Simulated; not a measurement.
# RbTi4: one candidate of a structure search

The task: take a trial cell of RbTi4 to zero force and stress.

Method: DFT PBE, scalar-relativistic, plane waves, PAW.

## (1) Starting point

Symmetry: Cmmm, No. 65, orthorhombic system. The conventional cell has a = 7.096 Å, b = 8.510 Å, c = 3.233 Å, α = 90.00°, β = 90.00°, γ = 90.00°. Around Rb (site symmetry mmm) lie 6 Ti at 1.98 to 2.23 Å. Ti (site symmetry m2m) has 1 Rb at 1.98 Å as nearest neighbours. Around Ti (site symmetry 2mm) lie 2 Rb at 2.23 Å.

As a file:

```cif
data_structure
_symmetry_space_group_name_H-M 'P 1'
_symmetry_Int_Tables_number 1
_cell_length_a 5.5403
_cell_length_b 5.5403
_cell_length_c 3.2332
_cell_angle_alpha 90.000
_cell_angle_beta 90.000
_cell_angle_gamma 100.353
_cell_volume 97.62
loop_
_atom_site_label
_atom_site_type_symbol
_atom_site_fract_x
_atom_site_fract_y
_atom_site_fract_z
_atom_site_occupancy
Rb1 Rb 0.50000 0.50000 0.50000 1
Ti1 Ti 0.73274 0.26726 0.50000 1
Ti2 Ti 0.28356 0.28356 0.00000 1
Ti3 Ti 0.71644 0.71644 0.00000 1
Ti4 Ti 0.26726 0.73274 0.50000 1
```

A structure generator made this guess: species swapped into a database cell of FeCl4 (Cmmm, No. 65), with Rb on the Fe sites and Ti on the Cl sites. The dimensions are guesses.

## (2) Probe: one point on a coarse mesh

File input.yaml:

```yaml
crystal:
  lattice:
    - [3.54810854, -4.25504783, 0.0]
    - [3.54810854, 4.25504783, 0.0]
    - [0.0, 0.0, 3.23315023]
  atoms:
    - { symbol: Rb, position: [0.5, 0.5, 0.5] }
    - { symbol: Ti, position: [0.73274408, 0.26725592, 0.5] }
    - { symbol: Ti, position: [0.28355747, 0.28355747, 0.0] }
    - { symbol: Ti, position: [0.71644253, 0.71644253, 0.0] }
    - { symbol: Ti, position: [0.26725592, 0.73274408, 0.5] }
basis:
  ecutwfc: 420
kpoints:
  mp_grid: { grid: [4, 4, 6] }
hamiltonian:
  xc: pbe
scf:
  occupations: { method: gaussian, width: 0.1 }
  lower_state_search: "off"
output:
  forces: true
  stress: true
  eigenvalues: true
```

On the command line:

```console
$ dft run input.yaml --threads 1 --pin off --max-ram 2560MiB --backend cpu --events-out ev --progress --plain --runs-dir out
```

Output, shortened:

```text
Warning: RAYON_NUM_THREADS=1 ignored (pool sized by the plan → 1); use --threads N
[...]
Pseudopotentials: kind: paw
Pseudopotential: Rb, paw, valence charge 9, recommended cutoff 420 eV (normal), Rb.paw
Pseudopotential: Ti, paw, valence charge 12, recommended cutoff 420 eV (normal), Ti.paw
Functional definition: PBE
[...]
Crystal: 5 atoms, lattice volume = 97.624 Å³
Basis set: ecut = 420 eV, 1903 PW (Γ), exchange–correlation on 80×80×48 points (8 copies of the dense FFT grid, shifted against one another)
Bands: 35, of which v1, the nominal top of the filled ones, is band 29 counted from 1 (28 counted from 0)
Symmetry: 8 space group operations
Space group: Cmmm (ITA 65), of the structure as read, at distance tolerance 4.6e-5 Å
[...]
SCF converged after 9 iterations
Free energy (F): -13250.921633 eV
[...]
E sigma→0 (E₀):  -13250.894469 eV
Entropy (-TS):   -0.054327 eV (-10.865 meV/atom)
Fermi energy:    11.885367 eV
[...]
--- Forces (eV/Å), atoms counted from 1 ---
  atom   1  Rb    -0.00000000     0.00000000     0.00000000
  atom   2  Ti     0.00000000    -9.64774297     0.00000000
  atom   3  Ti    -4.96996276     0.00000000     0.00000000
  atom   4  Ti     4.96996276     0.00000000     0.00000000
  atom   5  Ti     0.00000000     9.64774297     0.00000000
[...]
--- Stress (GPa, compression-positive) ---
        8.548368       0.000000       0.000000
        0.000000      43.512508       0.000000
        0.000000       0.000000      24.641088
  P = ⅓ Tr σ = 25.5673 GPa (255.673 kbar)
--- Band table (eV; the first three rows and the last of 28) ---
[...]
```

Run time: 8.2 s. Hardware: 1 thread of Intel Xeon at 2.70GHz, shared host; peak memory 0.41 GiB.

From the probe: pressure 25.6 GPa, largest force 9.65 eV/Å, gap on this mesh none (metal). A cheap, loose relaxation comes first.

[end of part 1 of 4]
